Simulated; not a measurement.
HfTeSe under changes of volume

One of the cells (29.480 Å³/atom); the others are scaled copies at fixed shape and fractional positions:

```xyz
3
Lattice="3.8840 0.0000 0.0000 -1.9420 3.3637 0.0000 0.0000 0.0000 6.7696" Properties=species:S:1:pos:R:3 pbc="T T T"
Hf    0.0000    0.0000    6.6461
Te    1.9420    1.1212    1.6972
Se    0.0000    2.2424    5.1958
```

The cell comes from a database or a generator and needn't be the stable form of this composition.

| Item | Value |
| --- | --- |
| Program | unnamed code |
| Functional | LDA |
| Potentials or basis | built-in PAW |
| Cutoff | 420 eV (not typed: the program's choice for these potentials) |
| k mesh | 8 × 8 × 4 |
| Occupations | fermi-dirac, width 0.05 eV |
| Spin | no spin polarisation |

```csv
volume (Å³/atom),energy over the lowest point (meV/atom),pressure (GPa),largest force (eV/Å)
27.712,0.00,0.4,0.614
28.301,1.48,-1.1,0.352
28.891,8.36,-2.5,0.157
29.480,20.07,-3.8,0.252
30.070,36.08,-4.9,0.441
30.660,55.96,-5.9,0.616
31.249,?,?,?
```

**Question.** What does the run at 31.249 Å³/atom give?

**Answer.** Energy over the lowest point 79.32 meV/atom; pressure -6.8 GPa; largest force 0.779 eV/Å.

Worked out: A Birch-Murnaghan fit of order 3 (a polynomial in V^(-2/3)) to the other rows has its minimum at 27.85 Å³/atom with B0 = V·E''(V) = 76 GPa and B' = 4.4 at fixed shape and positions, which overstates the stiffness. It gives 79.22 meV/atom at 31.249 Å³/atom, against the run's 79.32, and -dE/dV = -6.8 GPa, against -6.8.

Energies are extrapolated to zero smearing.

Caveats: the PAW data sets come from PBE, with cores solved anew for the run's functional, which leaves a small shift of forces and pressure.

Time and hardware: 7 timed runs behind this (LDA single point; inputs of 3 atoms) needed 8.4 to 12 s of wall time each (median 9 s), on 2 threads of Intel Xeon at 2.5 GHz (Skylake/Cascade Lake). Launch command: `dft run input.yaml --threads 2 --pin off --max-ram 5632MiB --backend cpu --events-out ev --progress --plain --runs-dir out`. The hosts were shared with other jobs. The program was a development build.
